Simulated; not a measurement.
# AlN: levels of theory, part 2 of 2

Aim: for AlN, compare levels of theory; the runs are single point and GW levels.

unnamed code; DFT PBE0, scalar-relativistic, plane waves, PAW, and further levels as typed in the inputs. The steps go on from the part before.

**4. GW levels: G0W0 on HSE06**

It takes the final geometry of step 2.

The input, input.yaml:

```yaml
crystal:
  lattice:
    - [3.1137539624, 0.0, 0.0]
    - [-1.5568769812, 2.6965900326, 0.0]
    - [0.0, 0.0, 4.983298]
  atoms:
    - { symbol: Al, position: [0.3333333333, 0.6666666667, 0.999983] }
    - { symbol: Al, position: [0.6666666667, 0.3333333333, 0.499983] }
    - { symbol: "N", position: [0.3333333333, 0.6666666667, 0.382017] }
    - { symbol: "N", position: [0.6666666667, 0.3333333333, 0.882017] }
scf:
  occupations: { method: fixed }
  n_extra_bands: 8
output:
  eigenvalues: true
kpoints:
  mp_grid: { grid: [4, 4, 3] }
hamiltonian:
  xc: hse06
gw:
  n_empty_bands: 250
  ecut_chi: 200
  qp_bands: [v1, c1]
  qp_kpoints: [[0, 0, 0]]
```

Command:

```bash
dft run input.yaml --threads 4 --pin off --max-ram 11264MiB --backend cpu --events-out ev --progress --plain --runs-dir out
```

The program printed:

```text
Warning: RAYON_NUM_THREADS=4 ignored (pool sized by the plan → 4); use --threads N
scf.n_extra_bands = 8 over 8 filled bands (N_el = 16.0): the run solves 16 bands
Engine: dft, x86_64-unknown-linux-gnu
Pseudopotentials: kind: paw
Pseudopotential: Al, paw, valence charge 3, recommended cutoff 420 eV (normal), Al.paw
Pseudopotential: N, paw, valence charge 5, recommended cutoff 420 eV (normal), N.paw
Functional definition: HSE06
  parameter a = 0.25
  parameter omega = 0.11/bohr
  exchange = pbe_x - a*pbe_x_sr(omega) + a*exact_x_sr(omega)
  correlation = pbe_c
davidson cushion auto → on  (no smearing: the cushion is to keep the highest requested band from converging to the state above it; pin scf.eigensolver.cushion to override)
Crystal: 4 atoms, lattice volume = 41.842 Å³
Basis set: ecut = 420 eV, 809 PW (Γ)
Bands: 16, of which v1, the nominal top of the filled ones, is band 8 counted from 1 (7 counted from 0)
Symmetry: 12 space group operations
Space group: P63mc (ITA 186), of the structure as read, at distance tolerance 3.5e-5 Å
k-points: 8 of 48 (time reversal used)
Non-local potential: Al, projectors of the file, l = 0: 2, l = 1: 2, l = 2: 1
Non-local potential: N, projectors of the file, l = 0: 2, l = 1: 2, l = 2: 1
PAW form: soft (Blöchl's): semilocal exchange-correlation on the pseudo side does not see the compensation charge
PAW frozen core: Al, regenerated for the run's functional, and the local potential with it (the file was generated under x = pbe(κ = 0.804, μ = 0.2195149727645171), c = pbe(β = 0.06672455060314922))
PAW frozen core: N, regenerated for the run's functional, and the local potential with it (the file was generated under x = pbe(κ = 0.804, μ = 0.2195149727645171), c = pbe(β = 0.06672455060314922))
PAW one-centre angular grid: Al, 110 points (default); XC on 64 Gauss nodes
PAW one-centre angular grid: N, 110 points (default); XC on 64 Gauss nodes
Initial density: superposition of atomic densities (neutral atoms: chi_scale 0, normalization atom), corrected by the library's trained network
Initial wavefunctions: pseudopotential atomic-orbital guess
Functional: x = pbe(κ = 0.804, μ = 0.2195149727645171), c = pbe(β = 0.06672455060314922), warm-up for x = pbe(κ = 0.804, μ = 0.2195149727645171) + 0.25 (exact − pbe) at short range (hse, ω = 0.20786987370883472 Å⁻¹), c = pbe(β = 0.06672455060314922); HSE06 as pw.x's `hse` composes it (authors' and Libxc's form: `xc: wpbeh`)
SCF iter   1: F=—  HF=-1848.456835 eV  |F-HF|=—  |Δ(HF+E_count)|=         —  Δρ=1.14e-3  dr2=3.79e-4  ethr=1.77e-3  ⟨swp⟩=2.0  Hψ=978  notcnv=0
preconditioner: auto → none  [insulator: Δε(μ)=4.172 eV  Ē_g=15.363 eV  n_scr=2 (ndim 8)  ℏωp=23.0 eV  f_vac=0.000]
SCF iter   2: F=-1848.457002 eV  HF=-1848.456977 eV  |F-HF|=2.49e-5  |Δ(HF+E_count)|=   1.42e-4  Δρ=6.12e-4  dr2=8.49e-5  ethr=2.37e-6  ⟨swp⟩=3.9  Hψ=427  notcnv=0
SCF 1 stopped early in 2 iterations: F = -1848.457002 eV  dr2 = 8.49e-5
Initial density: handed on by an earlier stage of this run
Initial wavefunctions: those handed on with the density
Functional: x = pbe(κ = 0.804, μ = 0.2195149727645171) + 0.25 (exact − pbe) at short range (hse, ω = 0.20786987370883472 Å⁻¹), c = pbe(β = 0.06672455060314922); HSE06 as pw.x's `hse` composes it (authors' and Libxc's form: `xc: wpbeh`)
Exchange kernel: α = 0.2500, screened, ω = 0.2079 Å⁻¹, Wigner–Seitz truncation, v(0) = 991.9343 eV·Å³, q-mesh 4×4×3, nearest image of the exchange supercell L = 12.46 Å, pair-density grid 15×15×24, without the augmentation charges, whose exchange is taken in its separable form by FFT convolution over the k-point mesh (sized by the pseudopotential files, 20×20×36 at the most), smooth part of the exact exchange by density-matrix convolution
Frozen-core exchange: fock
SCF iter   1: F=—  HF=-1849.393470 eV  |F-HF|=—  |Δ(HF+E_count)|=         —  Δρ=6.55e-3  dr2=8.07e-3  ethr=5.31e-6  ⟨swp⟩=6.9  Hψ=671  notcnv=0
preconditioner: auto → none  [insulator: Δε(μ)=5.484 eV  Ē_g=17.486 eV  n_scr=2 (ndim 8)  ℏωp=23.0 eV  f_vac=0.000]
SCF iter   2: F=—  HF=-1849.390508 eV  |F-HF|=—  |Δ(HF+E_count)|=   2.96e-3  Δρ=2.85e-3  dr2=2.27e-3  ethr=5.31e-6  ⟨swp⟩=3.0  Hψ=409  notcnv=0
iter 3 solved again at ethr=3.59e-7 eV; its pass at ethr=5.31e-6 eV (dr2=5.75e-5 eV) is discarded
SCF iter   3: F=—  HF=-1849.389815 eV  |F-HF|=—  |Δ(HF+E_count)|=   6.93e-4  Δρ=4.27e-4  dr2=5.32e-4  ethr=3.59e-7  ⟨swp⟩=3.0  Hψ=633  notcnv=0
SCF iter   4: F=—  HF=-1849.394655 eV  |F-HF|=—  |Δ(HF+E_count)|=   4.84e-3  Δρ=5.04e-4  dr2=7.70e-5  ethr=3.59e-7  ⟨swp⟩=4.6  Hψ=541  notcnv=0
SCF iter   5: F=—  HF=-1849.394641 eV  |F-HF|=—  |Δ(HF+E_count)|=   1.46e-5  Δρ=5.95e-5  dr2=9.02e-6  ethr=3.59e-7  ⟨swp⟩=2.0  Hψ=288  notcnv=0
SCF iter   6: F=-1849.394690 eV  HF=-1849.394692 eV  |F-HF|=1.79e-6  |Δ(HF+E_count)|=   5.11e-5  Δρ=7.10e-5  dr2=3.02e-6  ethr=6.38e-9  ⟨swp⟩=4.8  Hψ=533  notcnv=0
SCF 2 stopped early in 6 iterations: F = -1849.394690 eV  dr2 = 3.02e-6
hybrid outer 1: dexx = +5.356e-3 eV, tail = 1.20e-5 eV
Exchange kernel: α = 0.2500, screened, ω = 0.2079 Å⁻¹, Wigner–Seitz truncation, v(0) = 991.9343 eV·Å³, q-mesh 4×4×3, nearest image of the exchange supercell L = 12.46 Å, pair-density grid 15×15×24, without the augmentation charges, whose exchange is taken in its separable form by FFT convolution over the k-point mesh (sized by the pseudopotential files, 20×20×36 at the most), smooth part of the exact exchange by density-matrix convolution
Frozen-core exchange: fock
SCF iter   1: F=—  HF=-1849.394691 eV  |F-HF|=—  |Δ(HF+E_count)|=         —  Δρ=2.06e-5  dr2=7.51e-8  ethr=3.74e-7  ⟨swp⟩=2.0  Hψ=288  notcnv=0
preconditioner: auto → none  [insulator: Δε(μ)=5.539 eV  Ē_g=17.494 eV  n_scr=2 (ndim 8)  ℏωp=23.0 eV  f_vac=0.000]
SCF iter   2: F=-1849.394691 eV  HF=-1849.394691 eV  |F-HF|=5.25e-9  |Δ(HF+E_count)|=   7.55e-8  Δρ=7.13e-6  dr2=2.99e-8  ethr=3.28e-10  ⟨swp⟩=4.8  Hψ=530  notcnv=0
SCF 3 converged in 2 iterations: F = -1849.394691 eV  dr2 = 2.99e-8
hybrid outer 2: dexx = +1.351e-7 eV, tail = 6.69e-8 eV, Δε = 2.01e-3 eV (about 1.96e-4 eV left of the loop's levels)
NSCF: frozen V_eff on 8 k-points
Exchange-term sweep: 0 of 8 (spin, k) points
Exchange-term sweep: 1 of 8 (spin, k) points
Exchange-term sweep: 2 of 8 (spin, k) points
Exchange-term sweep: 3 of 8 (spin, k) points
Exchange-term sweep: 4 of 8 (spin, k) points
Exchange-term sweep: 5 of 8 (spin, k) points
Exchange-term sweep: 6 of 8 (spin, k) points
Exchange-term sweep: 7 of 8 (spin, k) points
Exchange-term sweep: 8 of 8 (spin, k) points
G₀W₀ screening: q 1/8
G₀W₀ screening: q 2/8 (q-point 4)
G₀W₀ screening: q 3/8 (q-point 8)
G₀W₀ screening: q 4/8 (q-point 3)
G₀W₀ screening: q 5/8 (q-point 6)
G₀W₀ screening: q 6/8 (q-point 7)
G₀W₀ screening: q 7/8 (q-point 5)
G₀W₀ screening: q 8/8 (q-point 2)
G₀W₀ self-energy: k 1/1
NSCF: frozen V_eff on 1 k-points
NSCF: frozen V_eff on 1 k-points
NSCF: frozen V_eff on 1 k-points
NSCF: frozen V_eff on 1 k-points
hybrid SCF converged: 2 outer / 8 inner (+2 warm-up), last move |dexx| = 1.35e-7 eV, tail = 6.69e-8 eV
Stability not checked: this state was not tested for a lower state beside it, because the functional holds exact exchange (a hybrid, or Hartree-Fock), whose exchange loop this test does not read (fock_operator; see scf.lower_state_search)
Free energy (F): -1849.394691 eV
Frozen-core exchange: fock
Harris-Foulkes:  -1849.394691 eV  (|F-HF|=5.25e-9)
Internal energy: -1849.394691 eV  (E = F + TS)
E sigma→0 (E₀):  -1849.394691 eV
Fermi energy:    6.239754 eV
--- Per-component energies (eV) ---
  E_band       = 7.816953
  E_kinetic    = 320.038626
  E_local      = -447.839887  (includes V_loc(G=0)·N_el)
  E_nonlocal   = 108.324793
  E_hartree    = 156.485295
  E_xc         = -165.210514
  E_vxc        = -173.893721  (∫ρ·V_xc dr)
  E_exx        = -35.867129  (= α·E_x^exact, valence–valence)
  E_paw        = -1193.708637  (= ΣΔE_a)
  E_vpaw       = -40.047476  (= ΣTr[D̂ρ^β])
  E_aug_tail   = 0.000193  (compensation charges beyond the density's cutoff)
  E_ewald      = -591.483441
  E_core_change = -0.133989  (= ΣΔE_core)
  E_smearing   = -0.000000  (= −TS)
  E_closure    = -0.000000  (closes the sum)
  Σ components = -1849.394691   (vs F -1849.394691, Δ=0.00e0)
--- Band table (eV; the first three rows and the last of 8) ---
  k-point 0: bands = ["-10.4202", "-8.1518", "-0.2334", "5.2694", "5.2694", "5.9847", "5.9847", "6.2398", "11.7784", "14.3545", "18.6745", "18.9769", "18.9769", "21.0491", "21.0956", "21.0956"]
  k-point 1: bands = ["-9.9791", "-8.8864", "1.2212", "4.2299", "5.4399", "5.4399", "5.7972", "5.7972", "13.2974", "14.5013", "18.1164", "18.9861", "18.9861", "19.0411", "19.9082", "19.9082"]
  k-point 2: bands = ["-9.6255", "-7.7624", "0.7612", "2.5141", "3.5918", "4.5061", "5.7638", "5.7655", "13.8483", "15.2897", "15.8452", "17.9478", "19.4118", "19.7820", "20.1283", "21.2356"]
  k-point 7: bands = ["-8.2093", "-7.7475", "0.9268", "1.0955", "2.7542", "3.4968", "4.3978", "5.4051", "13.9914", "14.6673", "16.5028", "17.1866", "19.3752", "19.7020", "20.3789", "22.2797"]
--- G₀W₀: ω_p = 22.9620 eV, 48 q-points, 250 empty bands' worth ---
  eigenvalues of the whole cell's RPA ε∞ on this k-mesh (on a slab, of 1 + 4πα/V) = 3.7501, 3.7501, 3.7553; static W/v taken at q = 0 is 0.266573
  GN-PPA: 1104714/3509329 pairs with Re ω̃² < 0 across q-mesh
  bands read: the sum over 258 bands ends inside a degenerate multiplet in 1 slot, whose members it reads at an even weight; the widest, k=0: bands 258 to 259 (counted from 1) at 1/2 each
    ik  band        ε_KS         Σx   Σc(E_QP)       V_xc       Z   E_QP_lin       E_QP  E_QP is
     0     8      6.2398   -21.7730     2.7684   -18.6394  0.8109     5.8738     5.8744  root
     0     9     11.7784    -9.2855    -3.9305   -13.7361  0.8385    12.2997    12.2986  root
```

Wall time 41 s (4 threads of Intel Xeon Platinum 8259CL at 2.50GHz (Skylake/Cascade Lake), shared host); peak memory 0.57 GiB.

Among the states corrected, the gap goes from 5.54 eV (Kohn–Sham) to 6.42 eV (quasiparticle); Z lies between 0.81 and 0.84.

**5. Summary of results**

The summary covers parts 1 to 2.

```
step  level  volume (Å³/atom)  pressure (GPa)  energy (eV)  gap on the mesh (eV)   time
   2   PBE0             10.46             n/a    -1849.864                  6.28  3.6 s
   3  HSE06             10.46             n/a    -1849.395                  5.54  3.3 s
```

Totals of different systems or levels have different zeros; only balanced differences at one level mean anything.

The GW runs:

| step | empty bands | cutoff of χ (eV) | Kohn–Sham gap (eV) | quasiparticle gap (eV) | time |
| --- | --- | --- | --- | --- | --- |
| 4 | 250 | 200 | 5.54 | 6.42 | 41 s |

In words: G0W0 opens the gap by +0.88 eV; its convergence with bands and cutoff was not tested here. A measured gap of AlN is 6.0343 eV (an exciton energy, a little under the gap; 0 K; quoted in “Structural and optical properties of self-assembled AlN nanowires grown on SiO2/Si substrates by molecular beam epitaxy”, 2024, arxiv:2402.00216); the calculated 6.42 eV misses it by +0.39 eV. 2 values of this kind are on record (6.034 to 6.0343 eV); this one was drawn at random. The gap is taken among the k points corrected; excitons and temperature are left out. On so coarse a mesh the screening at long wavelength is not converged. The gap on the mesh runs from 5.54 eV with HSE06 to 6.28 eV with PBE0. Measured gap of AlN: 6.034 eV (an exciton energy, a little under the gap; 10 K; quoted in “Self-assembly of well-separated AlN nanowires directly on sputtered metallic TiN films”, 2019, arxiv:1910.07391). This calculation gives 5.54 eV (-0.50 eV). 2 values of this kind are on record (6.034 to 6.0343 eV); this one was drawn at random. It is a Kohn-Sham gap, without temperature or zero-point motion.
